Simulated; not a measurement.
# BaTiO3: field gradients as cell or settings change, part 2 of 3

Aim: follow the field gradients at the nuclei of BaTiO3 through further changes. The cell is an entry of the Crystallography Open Database (COD). Its positions were relaxed in an earlier run. Planned: z stretched by +3 %, ions relaxed; spin-orbit coupling at the relaxed positions; functional LDA at the relaxed positions; functional PBEsol at the relaxed positions.

DFT, PBE, plane-wave PAW, default files, scalar-relativistic, frozen cores, as far as a step names no other. Earlier steps stand in the parts before.

### Step 3. Spin-orbit coupling at the relaxed positions

input.yaml

```yaml
crystal:
  lattice:
    - [3.9998, 0.0, 0.0]
    - [0.0, 3.9998, 0.0]
    - [0.0, 0.0, 4.018]
  atoms:
    - { symbol: Ba, position: [0.0, 0.0, -0.0029689817] }
    - { symbol: Ti, position: [0.5, 0.5, 0.4826506884] }
    - { symbol: O, position: [0.5, 0.5, 0.0222697376] }
    - { symbol: O, position: [0.5, 0.0, 0.5130242778] }
    - { symbol: O, position: [0.0, 0.5, 0.5130242778] }
kpoints:
  mp_grid: { grid: [8, 8, 8] }
scf:
  occupations: { method: fermi_dirac, width: 0.02 }
hamiltonian:
  xc: pbe
  pseudopotentials: { kind: paw_fr, frozen_core: stored }
output:
  forces: true
  stress: true
  populations: true
  efg: { quadrupole_moments_barn: { Ba: 0.236, Ti: 0.247, O: -0.02558 } }
magnetization:
  noncollinear: true
  spin_orbit: true
```

Run with:

```
$ dft run input.yaml --threads 1 --pin off --max-ram 3072MiB --backend cpu --events-out ev --progress --plain --runs-dir out
```

What it wrote:

```text
Warning: RAYON_NUM_THREADS=1 ignored (pool sized by the plan → 1); use --threads N
Engine: dft, x86_64-unknown-linux-gnu
Pseudopotentials: kind: paw_fr
Pseudopotential: Ba, paw_fr, valence charge 10, recommended cutoff 420 eV (normal), Ba.paw#standard-fr
Pseudopotential: Ti, paw_fr, valence charge 12, recommended cutoff 420 eV (normal), Ti.paw#standard-fr
Pseudopotential: O, paw_fr, valence charge 6, recommended cutoff 420 eV (normal), O.paw#standard-fr
Functional definition: PBE
  parameter kappa = 0.804
  parameter beta = 0.06672455060314922
  exchange = pbe_x(kappa = kappa, mu = beta*pi^2/3)
  correlation = pbe_c(beta = beta)
non-collinear run that drives no moment, with spin-orbit: no starting moment large enough to seed its density (crystal.atoms[].spin), no starting occupations that ask for one, no magnetisation constraint and no magnetic field, so the semilocal B_xc is pinned to zero
Crystal: 5 atoms, lattice volume = 64.282 Å³
Basis set: ecut = 420 eV, 1237 PW (Γ), exchange–correlation on 54×54×54 points (8 copies of the dense FFT grid, shifted against one another)
Bands: 50, of which v1, the nominal top of the filled ones, is band 40 counted from 1 (39 counted from 0)
Symmetry: 8 space group operations + 8 with time reversal
Magnetic group: BNS 99.164 (UNI 824), of the structure as read, at distance tolerance 4.0e-5 Å
k-points: 75 of 512 (time reversal used)
Projection manifold: j_resolved (fully-relativistic pseudo-atomic orbitals)
Non-local potential: Ba, projectors of the file, l = 0: 3, l = 1: 4, l = 2: 4, l = 3: 4
Non-local potential: Ti, projectors of the file, l = 0: 3, l = 1: 4, l = 2: 6, l = 3: 2
Non-local potential: O, projectors of the file, l = 0: 2, l = 1: 4, l = 2: 2
PAW form: soft (Blöchl's): semilocal exchange-correlation on the pseudo side does not see the compensation charge
PAW one-centre angular grid: Ba, 194 points (default); XC on 64 Gauss nodes
PAW one-centre angular grid: Ti, 590 points (default); XC on 96 Gauss nodes
PAW one-centre angular grid: O, 110 points (default); XC on 64 Gauss nodes
Initial density: superposition of atomic densities (chi_scale 0.1, normalization cell, long waves kept (reshape's long-wave potential 0.00 eV rms))
Initial wavefunctions: pseudopotential atomic-orbital guess
Functional: x = pbe(κ = 0.804, μ = 0.2195149727645171), c = pbe(β = 0.06672455060314922)
SCF iter   1: F=—  HF=-10164.753386 eV  |F-HF|=—  |Δ(HF+E_count)|=         —  Δρ=4.98e-2  dr2=1.81e0  dr2_m=0.00e0 (ungated)  ethr=3.10e-3  |M|=0.00e0 ∫|m|=0.00e0 μB  |m|>n=0.0e0 m-floor=0.0e0 τ_xc=0.0e0  β_m=0.30  ⟨swp⟩=9.3  Hψ=19692  notcnv=0
preconditioner: auto → Resta (q_TF=auto, 2.521 Å⁻¹)  ε∞=5.8  [insulator: Δε(μ)=2.337 eV  Ē_g=11.609 eV  σ=0.020 eV  W_gap=1.00  n_scr=18 (ndim 8)  ℏωp=25.4 eV  f_vac=0.000  D(μ)=0.00/eV (n_scr^D=0)  ε∞_Penn≈5.8]
spin=Noncollinear: Resta preconditioning applied to the charge; magnetization (m_x, m_y, m_z) channels mix plain (no charge-response kernel on spin).
SCF iter   2: F=—  HF=-10164.542662 eV  |F-HF|=—  |Δ(HF+E_count)|=   2.11e-1  Δρ=3.43e-2  dr2=8.48e-1  dr2_m=0.00e0 (ungated)  ethr=3.10e-3  |M|=0.00e0 ∫|m|=0.00e0 μB  |m|>n=0.0e0 m-floor=0.0e0 τ_xc=0.0e0  β_m=0.58  ⟨swp⟩=2.5  Hψ=5012  notcnv=0  defer=230
SCF iter   3: F=—  HF=-10164.421113 eV  |F-HF|=—  |Δ(HF+E_count)|=   1.22e-1  Δρ=1.09e-2  dr2=8.93e-2  dr2_m=0.00e0 (ungated)  ethr=2.12e-3  |M|=0.00e0 ∫|m|=0.00e0 μB  |m|>n=0.0e0 m-floor=0.0e0 τ_xc=0.0e0  β_m=0.62  ⟨swp⟩=3.0  Hψ=6735  notcnv=0  defer=232
SCF iter   4: F=—  HF=-10164.419061 eV  |F-HF|=—  |Δ(HF+E_count)|=   2.05e-3  Δρ=6.79e-3  dr2=2.89e-2  dr2_m=0.00e0 (ungated)  ethr=2.23e-4  |M|=0.00e0 ∫|m|=0.00e0 μB  |m|>n=0.0e0 m-floor=0.0e0 τ_xc=0.0e0  β_m=0.60  ⟨swp⟩=2.8  Hψ=6622  notcnv=0  defer=232
SCF iter   5: F=—  HF=-10164.417490 eV  |F-HF|=—  |Δ(HF+E_count)|=   1.57e-3  Δρ=1.38e-3  dr2=8.87e-4  dr2_m=0.00e0 (ungated)  ethr=7.22e-5  |M|=0.00e0 ∫|m|=0.00e0 μB  |m|>n=0.0e0 m-floor=0.0e0 τ_xc=0.0e0  β_m=0.78  ⟨swp⟩=2.6  Hψ=6140  notcnv=0  defer=232
SCF iter   6: F=—  HF=-10164.418369 eV  |F-HF|=—  |Δ(HF+E_count)|=   8.79e-4  Δρ=6.11e-4  dr2=2.44e-4  dr2_m=0.00e0 (ungated)  ethr=2.22e-6  |M|=0.00e0 ∫|m|=0.00e0 μB  |m|>n=0.0e0 m-floor=0.0e0 τ_xc=0.0e0  β_m=0.74  ⟨swp⟩=2.0  Hψ=6916  notcnv=0  defer=230
SCF iter   7: F=—  HF=-10164.418394 eV  |F-HF|=—  |Δ(HF+E_count)|=   2.54e-5  Δρ=2.67e-4  dr2=4.32e-5  dr2_m=0.00e0 (ungated)  ethr=6.10e-7  |M|=0.00e0 ∫|m|=0.00e0 μB  |m|>n=0.0e0 m-floor=0.0e0 τ_xc=0.0e0  β_m=0.65  ⟨swp⟩=2.0  Hψ=5213  notcnv=0  defer=230
SCF iter   8: F=—  HF=-10164.418395 eV  |F-HF|=—  |Δ(HF+E_count)|=   6.87e-7  Δρ=6.18e-5  dr2=1.70e-6  dr2_m=0.00e0 (ungated)  ethr=1.08e-7  |M|=0.00e0 ∫|m|=0.00e0 μB  |m|>n=0.0e0 m-floor=0.0e0 τ_xc=0.0e0  β_m=0.82  ⟨swp⟩=2.1  Hψ=5654  notcnv=0  defer=230
SCF iter   9: F=—  HF=-10164.418397 eV  |F-HF|=—  |Δ(HF+E_count)|=   2.33e-6  Δρ=1.22e-5  dr2=1.17e-7  dr2_m=0.00e0 (ungated)  ethr=4.24e-9  |M|=0.00e0 ∫|m|=0.00e0 μB  |m|>n=0.0e0 m-floor=0.0e0 τ_xc=0.0e0  β_m=0.91  ⟨swp⟩=2.0  Hψ=6103  notcnv=0  defer=230
SCF iter  10: F=-10164.418397 eV  HF=-10164.418397 eV  |F-HF|=7.20e-10  |Δ(HF+E_count)|=   1.13e-7  Δρ=3.58e-6  dr2=8.22e-9  dr2_m=0.00e0 (ungated)  ethr=2.50e-10  |M|=0.00e0 ∫|m|=0.00e0 μB  |m|>n=0.0e0 m-floor=0.0e0 τ_xc=0.0e0  ⟨swp⟩=12.3  Hψ=16705  notcnv=0
SCF 1 converged in 10 iterations: F = -10164.418397 eV  dr2 = 8.22e-9
SCF converged after 10 iterations
Magnetization: |M| = 0.0000 μB,  M = (+0.0000, +0.0000, +0.0000) μB
Absolute magnetization: 0.0000 μB (∫|m|)
  site 0: m = (+0.0000, +0.0000, +0.0000) μB, |m| = 0.0000 μB  (R = 1.15 Å)
  site 1: m = (+0.0000, +0.0000, +0.0000) μB, |m| = 0.0000 μB  (R = 0.76 Å)
  site 2: m = (+0.0000, +0.0000, +0.0000) μB, |m| = 0.0000 μB  (R = 0.76 Å)
  site 3: m = (+0.0000, +0.0000, +0.0000) μB, |m| = 0.0000 μB  (R = 0.83 Å)
  site 4: m = (+0.0000, +0.0000, +0.0000) μB, |m| = 0.0000 μB  (R = 0.83 Å)
Free energy (F): -10164.418397 eV
Harris-Foulkes:  -10164.418397 eV  (|F-HF|=7.20e-10)
Internal energy: -10164.418397 eV  (E = F + TS)
E sigma→0 (E₀):  -10164.418397 eV
Fermi energy:    11.262302 eV
--- Per-component energies (eV) ---
  E_band       = -141.366481
  E_kinetic    = 970.809927
  E_local      = -2108.360895  (includes V_loc(G=0)·N_el)
  E_nonlocal   = 203.630343
  E_hartree    = 824.138447
  E_xc         = -491.620345
  E_vxc        = -546.293263  (∫ρ·V_xc dr)
  E_paw        = -6749.341816  (= ΣΔE_a)
  E_vpaw       = -309.434783  (= ΣTr[D̂ρ^β])
  E_aug_tail   = 0.007432  (compensation charges beyond the density's cutoff)
  E_ewald      = -2813.681492
  E_smearing   = -0.000000  (= −TS)
  E_closure    = -0.000000  (closes the sum)
  Σ components = -10164.418397   (vs F -10164.418397, Δ=0.00e0)
--- Forces (eV/Å), atoms counted from 1 ---
  atom   1  Ba    -0.00000000     0.00000000    -0.00013350
  atom   2  Ti     0.00000000     0.00000000    -0.00026846
  atom   3  O      0.00000000     0.00000000     0.00010604
  atom   4  O     -0.00000000     0.00000000     0.00015672
  atom   5  O      0.00000000    -0.00000000     0.00015672
  max |Σ_I F_I| component: 1.75e-5 eV/Å
--- Stress (GPa, compression-positive) ---
        2.363788       0.000000       0.000000
        0.000000       2.363788       0.000000
        0.000000       0.000000       4.776959
  P = ⅓ Tr σ = 3.1682 GPa (31.682 kbar)
--- PAW observables at the nuclei: V_zz in 10²¹ V/m², potentials from the cell's mean, atoms counted from 1 ---
  atom   1  Ba V_zz =    -0.665298   η = 0.0000   by run symmetry: allowed   C_q = -3.7965 MHz
            electrostatic potential = -9639.834288 V   contact ρ = none
  atom   2  Ti V_zz =    -0.154352   η = 0.0000   by run symmetry: allowed   C_q = -0.9219 MHz
            electrostatic potential = -2530.290682 V   contact ρ = none
  atom   3  O  V_zz =    +1.653877   η = 0.0000   by run symmetry: allowed   C_q = -1.0230 MHz
            electrostatic potential = -627.946292 V   contact ρ = none
  atom   4  O  V_zz =    +2.885199   η = 0.0462   by run symmetry: allowed   C_q = -1.7846 MHz
            electrostatic potential = -628.080712 V   contact ρ = none
  atom   5  O  V_zz =    +2.885199   η = 0.0462   by run symmetry: allowed   C_q = -1.7846 MHz
            electrostatic potential = -628.080712 V   contact ρ = none
--- Band table (eV; the first three rows and the last of 75) ---
  k-point 0: bands = ["-46.1412", "-46.1412", "-22.8282", "-22.8282", "-22.1901", "-22.1901", "-22.1481", "-22.1481", "-14.3572", "-14.3572", "-6.5705", "-6.5705", "-5.9512", "-5.9512", "-5.8410", "-5.8410", "-0.9115", "-0.9115", "0.9928", "0.9928", "0.9999", "0.9999", "7.8728", "7.8728", "8.0849", "8.0849", "8.1039", "8.1039", "8.9670", "8.9670", "8.9797", "8.9797", "9.1642", "9.1642", "9.9089", "9.9089", "10.0329", "10.0329", "10.0590", "10.0590", "12.1848", "12.1848", "12.4900", "12.4900", "12.5144", "12.5144", "14.3949", "14.3949", "14.5844", "14.5844"]
  k-point 1: bands = ["-46.1411", "-46.1411", "-22.8306", "-22.8306", "-22.1948", "-22.1948", "-22.1478", "-22.1478", "-14.3403", "-14.3403", "-6.5645", "-6.5645", "-5.9563", "-5.9563", "-5.8364", "-5.8364", "-0.8785", "-0.8785", "1.0190", "1.0190", "1.0513", "1.0513", "7.6957", "7.6957", "7.9504", "7.9504", "8.0549", "8.0549", "8.8042", "8.8042", "8.8262", "8.8262", "9.0372", "9.0372", "9.6413", "9.6413", "9.9326", "9.9326", "9.9989", "9.9989", "12.2035", "12.2035", "12.7353", "12.7353", "12.7590", "12.7590", "14.3940", "14.3940", "14.9617", "14.9617"]
  k-point 2: bands = ["-46.1408", "-46.1408", "-22.8366", "-22.8366", "-22.2059", "-22.2059", "-22.1471", "-22.1471", "-14.2989", "-14.2989", "-6.6065", "-6.6065", "-5.9030", "-5.9030", "-5.8251", "-5.8251", "-0.8015", "-0.8015", "1.0840", "1.0840", "1.1777", "1.1777", "7.0904", "7.0904", "7.8048", "7.8048", "7.8940", "7.8940", "8.5028", "8.5028", "8.5642", "8.5642", "8.7604", "8.7604", "9.0641", "9.0641", "9.7992", "9.7992", "9.8573", "9.8573", "12.2488", "12.2488", "13.2754", "13.2754", "13.2992", "13.2992", "14.3935", "14.3935", "15.6817", "15.6817"]
  k-point 74: bands = ["-46.1387", "-46.1387", "-22.8698", "-22.8698", "-22.2369", "-22.2369", "-22.1963", "-22.1963", "-14.0919", "-14.0919", "-5.7857", "-5.7857", "-5.6256", "-5.6256", "-5.6101", "-5.6101", "-1.4702", "-1.4702", "0.1916", "0.1916", "0.2185", "0.2185", "5.8683", "5.8683", "6.4919", "6.4919", "6.5779", "6.5779", "7.6082", "7.6082", "8.0456", "8.0456", "8.1098", "8.1098", "10.1849", "10.1849", "10.1958", "10.1958", "10.3285", "10.3285", "14.5527", "14.5527", "14.5709", "14.5709", "14.5805", "14.5805", "16.8826", "16.8826", "17.0982", "17.0982"]
--- Löwdin populations: 5 sites ---
  site symbol       q [e]
     0     Ba      8.2266
     1     Ti     10.7957
     2      O      6.8455
     3      O      6.8881
     4      O      6.8881
  spilling = 0.008896 (of n_electrons = 40.000000)
```

Wall time 3 min (1 thread of Intel Xeon at 2.50GHz (Skylake/Cascade Lake), shared host); peak memory 0.78 GiB.

At the end: gap on the mesh 1.86 eV, largest force 0.000 eV/Å, pressure 3.2 GPa.

Against step 2 (V_zz in 10²¹ V/m²):

```csv
site,atoms,"V_zz, changed cell","V_zz, PBE+SOC, rigid cores","η, changed cell","η, PBE+SOC, rigid cores"
Ba,1,-0.89,-0.67,0.00,0.00
Ti,2,1.46,-0.15,0.00,0.00
O3,3,1.52,1.65,0.00,0.00
O4,"4, 5",2.94,2.89,0.20,0.05
```

The sizes of the gradients above 0.15 moved by 17 % in the median, 89 % at the site that moves most (small gradients counted from 0.15; Ti, 1.46 to -0.15), with a change of sign at Ti. The two runs have different cells, so this isn't the effect of the setting alone. With rigid cores the core electrons don't respond to the crystal's field.

[end of part 2 of 3]
